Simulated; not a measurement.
# MgPd: random packings, part 3 of 3

Aim: for MgPd, throw the atoms together at random, relax, and see how far above the crystal the cells end.

DFT PBE, scalar-relativistic, plane waves, PAW.

**8. The output, continued: atoms packed at random at 1.16 times the crystal's volume**

The log, continued:

```text
relax step  17: F+E_penalty+E_count = -35591.32506475 eV  Δ(F+E_penalty+E_count) = -2.536e-2 eV  max|allowed force component| = 9.036e-2 eV/Å  Δτ_max = 0.0519 Å  P = -1.128 GPa  Ω = 135.182 Å³  energy of the carried Pulay correction = -5.808e-4 eV  (6 SCF iters, dr2 threshold 8.00e-7 eV, accepted)
relax step  18: F+E_penalty+E_count = -35591.33432923 eV  Δ(F+E_penalty+E_count) = -9.264e-3 eV  max|allowed force component| = 2.233e-2 eV/Å  Δτ_max = 0.0267 Å  P = +0.090 GPa  Ω = 133.363 Å³  energy of the carried Pulay correction = -2.246e-4 eV  (6 SCF iters, dr2 threshold 8.00e-7 eV, accepted)
Basis set: ecut = 420 eV, 2605 PW (Γ), exchange–correlation on 54×80×90 points (8 copies of the dense FFT grid, shifted against one another)
iter 1 solved again at ethr=1.53e-8 eV; its pass at ethr=3.10e-3 eV (dr2=1.71e-5 eV) is discarded
SCF iter   1: F=—  HF=-35591.336164 eV  |F-HF|=—  |Δ(HF+E_count)|=         —  Δρ=2.89e-4  dr2=9.24e-6  ethr=1.53e-8  ⟨swp⟩=3.2  Hψ=3796  notcnv=0
preconditioner: auto → Kerker (q_TF=auto, 2.650 Å⁻¹)  [metal: Δε(μ)=0.177 eV  Ē_g=7.373 eV  σ=0.100 eV  W_gap=0.50  n_scr=40 (ndim 8)  ℏωp=22.3 eV  f_vac=0.000  D(μ)=2.73/eV (n_scr^D=14)]
SCF iter   2: F=—  HF=-35591.336385 eV  |F-HF|=—  |Δ(HF+E_count)|=   2.21e-4  Δρ=1.46e-4  dr2=2.27e-6  ethr=8.25e-9  ⟨swp⟩=2.0  Hψ=978  notcnv=0
SCF iter   3: F=—  HF=-35591.336446 eV  |F-HF|=—  |Δ(HF+E_count)|=   6.06e-5  Δρ=2.30e-5  dr2=1.33e-7  ethr=2.03e-9  ⟨swp⟩=2.0  Hψ=828  notcnv=0
SCF iter   4: F=—  HF=-35591.336447 eV  |F-HF|=—  |Δ(HF+E_count)|=   1.19e-6  Δρ=2.08e-6  dr2=8.47e-9  ethr=1.19e-10  ⟨swp⟩=2.0  Hψ=827  notcnv=0
iter 5 did not close the SCF: its close was put off for the readings that it lacked (scf_convergence_deferred on its scf_iter line)
SCF iter   5: F=-35591.336447 eV  HF=-35591.336447 eV  |F-HF|=7.93e-10  |Δ(HF+E_count)|=   1.78e-9  Δρ=6.23e-7  dr2=1.14e-9  ethr=7.56e-12  ⟨swp⟩=2.4  Hψ=939  notcnv=0
SCF iter   6: F=-35591.336447 eV  HF=-35591.336447 eV  |F-HF|=1.16e-10  |Δ(HF+E_count)|=  2.84e-10  Δρ=2.11e-7  dr2=1.05e-10  ethr=1.02e-12  ⟨swp⟩=1.8  Hψ=1818  notcnv=0
SCF 19 converged in 6 iterations: F = -35591.336447 eV  dr2 = 1.05e-10
relax step  19: F+E_penalty+E_count = -35591.33644683 eV  Δ(F+E_penalty+E_count) = -2.118e-3 eV  max|allowed force component| = 2.193e-2 eV/Å  Δτ_max = 0.0000 Å  P = +0.163 GPa  Ω = 133.363 Å³  stress off target by 2.79e-1 GPa  SCF on the basis re-selected at this cell (its energy is not comparable with the rows above)  (6 SCF iters)
basis re-selected at this cell: Δ(F+E_penalty+E_count) = -2.118e-3 eV, ΔP = +0.073 GPa vs the last step (what re-selecting the basis moved, of the pressure what is left beyond the Pulay correction that the steps carried, after the strain that the cell walked since its last selection, with what the two solves' SCF thresholds leave and, on support functions, any second-order correction that the steps lacked; it is no measure of the basis error at this ecutwfc). The dense FFT grid was sized anew with the basis: this SCF ran on 27×40×45 points, the steps before it on 30×40×45, so part of this shift can come from that change (see relax.cell in the input reference). This SCF's stress stands 2.79e-1 GPa from its target on what of the cell is left free (relax.cell.stress_tol is 3.00e-1 GPa) and its largest allowed force component is 2.19e-2 eV/Å (relax.f_tol is 4.00e-2 eV/Å): within both
SCF converged after 6 iterations
Free energy (F): -35591.336447 eV
Harris-Foulkes:  -35591.336447 eV  (|F-HF|=1.16e-10)
Internal energy: -35591.322782 eV  (E = F + TS)
E sigma→0 (E₀):  -35591.329614 eV
Entropy (-TS):   -0.013665 eV (-1.708 meV/atom)
Fermi energy:    12.713039 eV
--- Per-component energies (eV) ---
  E_band       = -2186.887134
  E_kinetic    = 2366.106689
  E_local      = -14792.159268  (includes V_loc(G=0)·N_el)
  E_nonlocal   = 1249.409534
  E_hartree    = 5710.483417
  E_xc         = -793.611816
  E_vxc        = -999.868200  (∫ρ·V_xc dr)
  E_paw        = -16171.372470  (= ΣΔE_a)
  E_vpaw       = -1431.343486  (= ΣTr[D̂ρ^β])
  E_aug_tail   = 0.000789  (compensation charges beyond the density's cutoff)
  E_ewald      = -13160.179657
  E_smearing   = -0.013665  (= −TS)
  E_closure    = -0.000000  (closes the sum)
  Σ components = -35591.336447   (vs F -35591.336447, Δ=0.00e0)
--- Forces (eV/Å), atoms counted from 1 ---
  atom   1  Mg    -0.00047968    -0.00198224     0.00377590
  atom   2  Mg     0.00129634    -0.01424884     0.01523780
  atom   3  Mg    -0.00103922     0.00176225    -0.00015261
  atom   4  Mg     0.00133607    -0.00131781    -0.01427452
  atom   5  Pd    -0.00092798    -0.00832315    -0.00545992
  atom   6  Pd    -0.00037257     0.02193232     0.00481319
  atom   7  Pd     0.00166625     0.00063921     0.00886054
  atom   8  Pd    -0.00148133     0.00153657    -0.01279972
  max |Σ_I F_I| component: 2.12e-6 eV/Å
--- Stress (GPa, compression-positive) ---
        0.222496       0.014434       0.008888
        0.014434      -0.007163      -0.040070
        0.008888      -0.040070       0.272967
  P = ⅓ Tr σ = 0.1628 GPa (1.628 kbar)
--- Band table (eV; the first three rows and the last of 9) ---
  k-point 0: bands = ["-71.3938", "-71.3390", "-71.3324", "-71.2923", "-62.5971", "-62.5852", "-62.5578", "-62.5013", "-37.1815", "-37.1701", "-37.1484", "-37.1359", "-37.1218", "-37.1146", "-37.0845", "-37.0620", "-37.0310", "-36.9972", "-36.9947", "-36.9547", "-29.3949", "-29.3621", "-29.3586", "-29.3392", "-29.3321", "-29.3304", "-29.3136", "-29.3024", "-29.2968", "-29.2708", "-29.2586", "-29.2377", "5.8248", "8.1930", "8.4228", "8.5425", "8.9768", "9.1184", "9.1546", "9.3201", "9.3585", "9.6030", "9.6461", "9.8001", "10.0170", "10.3693", "10.3709", "10.5926", "10.6596", "10.8770", "11.0494", "11.1340", "11.3534", "11.4878", "11.6418", "11.6883", "13.7240", "14.4835", "15.1781", "16.0401", "18.0028", "18.7314", "19.0889", "19.4067", "19.7419", "19.8254", "20.2795", "20.8231"]
  k-point 1: bands = ["-71.3938", "-71.3390", "-71.3324", "-71.2922", "-62.5971", "-62.5852", "-62.5578", "-62.5013", "-37.1809", "-37.1704", "-37.1491", "-37.1359", "-37.1212", "-37.1152", "-37.0895", "-37.0563", "-37.0281", "-36.9973", "-36.9970", "-36.9554", "-29.3949", "-29.3633", "-29.3581", "-29.3387", "-29.3318", "-29.3303", "-29.3136", "-29.3025", "-29.2970", "-29.2707", "-29.2587", "-29.2376", "5.8978", "7.9015", "8.2705", "8.7287", "8.9755", "9.1586", "9.1744", "9.2119", "9.2944", "9.5463", "9.7835", "9.8321", "9.9816", "10.3131", "10.5320", "10.5960", "10.7108", "10.8167", "11.0872", "11.1798", "11.3217", "11.4919", "11.5851", "12.1730", "13.8756", "14.5332", "15.3486", "15.4429", "17.4396", "18.1108", "18.6393", "18.9262", "19.5966", "20.4531", "21.1357", "21.1503"]
  k-point 2: bands = ["-71.3938", "-71.3391", "-71.3323", "-71.2922", "-62.5971", "-62.5852", "-62.5578", "-62.5013", "-37.1807", "-37.1689", "-37.1495", "-37.1357", "-37.1212", "-37.1111", "-37.0997", "-37.0477", "-37.0321", "-36.9976", "-36.9970", "-36.9552", "-29.3949", "-29.3633", "-29.3563", "-29.3414", "-29.3306", "-29.3303", "-29.3136", "-29.3027", "-29.2969", "-29.2707", "-29.2587", "-29.2377", "6.7672", "7.0015", "7.8170", "8.6283", "9.0432", "9.1355", "9.2025", "9.2301", "9.2784", "9.5405", "9.6992", "9.7679", "9.8947", "10.3956", "10.5426", "10.6929", "10.7010", "10.8663", "11.0574", "11.0874", "11.2347", "11.3947", "11.5516", "12.8888", "14.2125", "14.6319", "16.6148", "16.9428", "16.9549", "17.4900", "18.0937", "18.3498", "18.9342", "19.6567", "19.7954", "21.0864"]
  k-point 8: bands = ["-71.3937", "-71.3386", "-71.3323", "-71.2928", "-62.5970", "-62.5852", "-62.5578", "-62.5014", "-37.1837", "-37.1702", "-37.1611", "-37.1428", "-37.1158", "-37.0991", "-37.0871", "-37.0652", "-37.0384", "-36.9992", "-36.9846", "-36.9549", "-29.3949", "-29.3625", "-29.3583", "-29.3389", "-29.3324", "-29.3311", "-29.3143", "-29.3024", "-29.2978", "-29.2714", "-29.2576", "-29.2372", "6.9444", "8.3261", "8.5606", "8.7954", "8.9858", "9.0945", "9.2576", "9.4440", "9.5122", "9.6730", "9.7801", "10.0566", "10.0995", "10.2337", "10.3911", "10.4223", "10.5939", "10.7670", "10.9025", "11.1372", "11.2122", "11.5563", "11.7433", "12.2800", "13.2684", "13.8330", "13.9305", "15.5859", "15.9083", "16.4975", "17.3079", "18.1400", "18.6000", "18.8609", "20.2423", "20.8662"]
--- Relaxed structure (17 steps of the walk, 16 accepted, 2 SCFs on fresh bases) ---
  F+E_penalty+E_count = -35591.33644683 eV   max|allowed force component| = 2.193e-2 eV/Å   (the final SCF, on the basis selected at the relaxed cell)
  cell:  # Å, volume = 133.3630 Å³
    - [4.005012275780809, -0.005634572126415891, -0.009989739088493557]
    - [0.010331752165666012, 5.552620628047381, 1.7033937267317678]
    - [0.016547735590512862, 1.4955755834214342, 6.4557488941615055]
  atoms:
    - { symbol: Mg, position: [0.7833928942478873, 0.28052018274772217, 0.6896613388399199] }
    - { symbol: Mg, position: [0.2832335234969911, 0.15903089791097552, 0.42920455203409286] }
    - { symbol: Mg, position: [0.7833783374267741, 0.9813155184004376, 0.1864615373701612] }
    - { symbol: Mg, position: [0.7831986396975165, 0.7276160126352056, 0.7460987690504504] }
    - { symbol: Pd, position: [0.28330643010268036, 0.3616201349100033, 0.9572945979627584] }
    - { symbol: Pd, position: [0.2833229370703394, 0.8798151604477067, 0.9334697142085204] }
    - { symbol: Pd, position: [0.7832568444118594, 0.4880683383132347, 0.2170943737398755] }
    - { symbol: Pd, position: [0.2834394108459513, 0.6537750030347139, 0.45277118379422165] }
```

Run time: 48 s. Hardware: 2 threads of Intel Xeon 6975P-C (Granite Rapids), shared host; peak memory 0.48 GiB.

The steps of the relaxation:

```
step  energy from step 1 (eV/cell)  largest force component (eV/Å)  pressure (GPa)  volume (Å³)
   1                        0.0000                          0.7318           -6.23       150.07
   2                       -0.5325                          0.3077           -0.63       137.95
   3                       -0.7813                          0.3162            1.82       133.70
   4                       -0.9796                          0.1445            0.90       133.92
   5                       -1.0701                          0.1330           -0.45       136.37
   6                       -1.0952                          0.2389           -0.35       136.57
   7                       -1.1508                          0.1072           -0.23       135.42
  8x                       -1.1311                          0.4618            2.44       131.76
   9                       -1.2120                          0.1280            0.07       134.29
  10                       -1.2832                          0.1629            0.43       132.83
  11                       -1.3254                          0.1518            0.35       131.67
  12                       -1.3335                          0.0295           -0.17       132.29
  13                       -1.3340                          0.0050            0.06       132.11
  14                       -1.4136                          0.0139            1.12       132.11
  15                       -1.4761                          0.0606            0.59       132.73
  16                       -1.5465                          0.0683            1.08       131.87
  17                       -1.5718                          0.0904           -1.13       135.18
  18                       -1.5811                          0.0223            0.09       133.36
  19                       -1.5832                          0.0219            0.16       133.36
```

Step 1 is the start. Steps 14, 19 repeat the geometry before on a plane-wave basis chosen anew for that cell, so the energy can jump there without any move; the table keeps such jumps. 1 step was tried and not accepted (marked x).

| input's cell | before | after | change |
| --- | --- | --- | --- |
| a (Å) | 4.947 | 4.005 | -19.0 % |
| b (Å) | 5.783 | 5.808 | +0.4 % |
| c (Å) | 5.314 | 6.627 | +24.7 % |
| α (°) | 80.90 | 59.90 | -21.00° |
| β (°) | 91.43 | 90.01 | -1.42° |
| γ (°) | 89.74 | 90.02 | +0.27° |
| volume (Å³/atom) | 18.76 | 16.67 | -11.1 % |

The atom that moved most is Pd7, by 0.39 Å, apart from the change of the cell.

**9. The final cell at tighter settings**

Input file input.yaml:

```yaml
crystal:
  lattice:
    - [4.005012, -0.005635, -0.00999]
    - [0.010332, 5.552621, 1.703394]
    - [0.016548, 1.495576, 6.455749]
  atoms:
    - { symbol: Mg, position: [0.7833928942, 0.2805201827, 0.6896613388] }
    - { symbol: Mg, position: [0.2832335235, 0.1590308979, 0.429204552] }
    - { symbol: Mg, position: [0.7833783374, 0.9813155184, 0.1864615374] }
    - { symbol: Mg, position: [0.7831986397, 0.7276160126, 0.7460987691] }
    - { symbol: Pd, position: [0.2833064301, 0.3616201349, 0.957294598] }
    - { symbol: Pd, position: [0.2833229371, 0.8798151604, 0.9334697142] }
    - { symbol: Pd, position: [0.7832568444, 0.4880683383, 0.2170943737] }
    - { symbol: Pd, position: [0.2834394108, 0.653775003, 0.4527711838] }
basis:
  ecutwfc: 420
kpoints:
  mp_grid: { grid: [8, 7, 6] }
hamiltonian:
  xc: pbe
scf:
  occupations: { method: gaussian, width: 0.1 }
  n_extra_bands: 8
output:
  forces: true
  stress: true
  eigenvalues: true
  populations: true
  dos:
    method: { smearing: { sigma: 0.1, scheme: gaussian } }
    projected: true
    de: 0.02
```

On the command line:

```bash
$ dft run input.yaml --threads 2 --pin off --max-ram 4096MiB --backend cpu --events-out ev --progress --plain --runs-dir out
```

Standard output (excerpt; [...] marks lines left out):

```text
Warning: RAYON_NUM_THREADS=2 ignored (pool sized by the plan → 2); use --threads N
scf.n_extra_bands = 8 over 56 filled bands (N_el = 112.0): the run solves 64 bands
[...]
[... 4 set-up lines as earlier in the session ...]
[...]
Crystal: 8 atoms, lattice volume = 133.363 Å³
[...]
       -0.025356       0.012002       0.007048
        0.012002      -0.499806      -0.029868
        0.007048      -0.029868       0.299655
  P = ⅓ Tr σ = -0.0752 GPa (-0.752 kbar)
--- Band table (eV; the first three rows and the last of 170) ---
[...]
--- Löwdin populations: 8 sites ---
  site symbol       q [e]
     0     Mg      9.3956
     1     Mg      9.4132
     2     Mg      9.4692
     3     Mg      9.4844
     4     Pd     17.6898
     5     Pd     17.6742
     6     Pd     17.7067
     7     Pd     17.7018
  spilling = 0.030938 (of n_electrons = 112.000000)
```

It took 36 s on 2 threads of Intel Xeon 6975P-C (Granite Rapids), shared host; peak memory 1.1 GiB.

Per atom:

| atom | Löwdin electrons |
| --- | --- |
| Mg1 | 9.40 |
| Mg2 | 9.41 |
| Mg3 | 9.47 |
| Mg4 | 9.48 |
| Pd5 | 17.69 |
| Pd6 | 17.67 |
| Pd7 | 17.71 |
| Pd8 | 17.70 |

The Löwdin counts miss 3.46 of the 112 electrons, which the atomic orbitals do not span, so they are no charges.

From dos.tsv and pdos.tsv, broadened by 0.1 eV: states an atom by window (eV from the Fermi level), up to where the solved bands end:

```
from  to  total  Pd 4d  Mg 3s  Pd 4s
  -8  -7  0.009  0.000  0.008  0.000
  -7  -6  0.094  0.002  0.086  0.003
  -6  -5  0.172  0.019  0.138  0.003
  -5  -4  0.556  0.321  0.189  0.002
  -4  -3  1.664  1.518  0.073  0.001
  -3  -2  1.678  1.555  0.053  0.000
  -2  -1  1.438  1.282  0.075  0.000
  -1   0  0.374  0.144  0.082  0.000
   0   1  0.323  0.057  0.052  0.000
   1   2  0.306  0.031  0.030  0.000
   2   3  0.275  0.015  0.019  0.000
```

The projections are the largest ones alone and need not add up to the total; deeper states lie under the table's range.

In this step's main run the largest force is 0.09 eV/Å and the pressure -0.1 GPa.

Neighbours within 1.3 times the sum of the covalent radii:

```
atom → neighbour  mean count  mean length (Å)  spread (Å)
         Mg → Mg        5.00             3.01        0.12
         Mg → Pd        7.00             2.81        0.10
         Pd → Mg        7.00             2.81        0.10
         Pd → Pd        5.00             2.94        0.04
```

Coordination numbers: Mg 12-fold × 4; Pd 12-fold × 4.

```
energy over the crystal (meV/atom) : 144
volume over the crystal's (ratio)  : 1.031
gap on the mesh (eV)               : 0.00
```

**10. Results**

The summary covers parts 1 to 3.

| quantity | value |
| --- | --- |
| atoms packed at random at 1.16 times the crystal's volume | energy over the crystal 2 meV/atom; volume over the crystal's 1.000; gap on the mesh 0.00 eV |
| atoms packed at random at 1.16 times the crystal's volume | energy over the crystal 144 meV/atom; volume over the crystal's 1.031; gap on the mesh 0.00 eV |

What this shows: The cells end 2 to 144 meV/atom above the crystal (Pm-3m); the lowest cell has found its way back to the crystal's energy, as a small cell can. In the last cell 4 of 4 Mg atoms have 12 neighbours. One draw a cell, in a box small enough for each atom to feel its images: these are samples, not averages. The crystal stands on its own mesh, so a few meV/atom of the differences may come from the meshes.
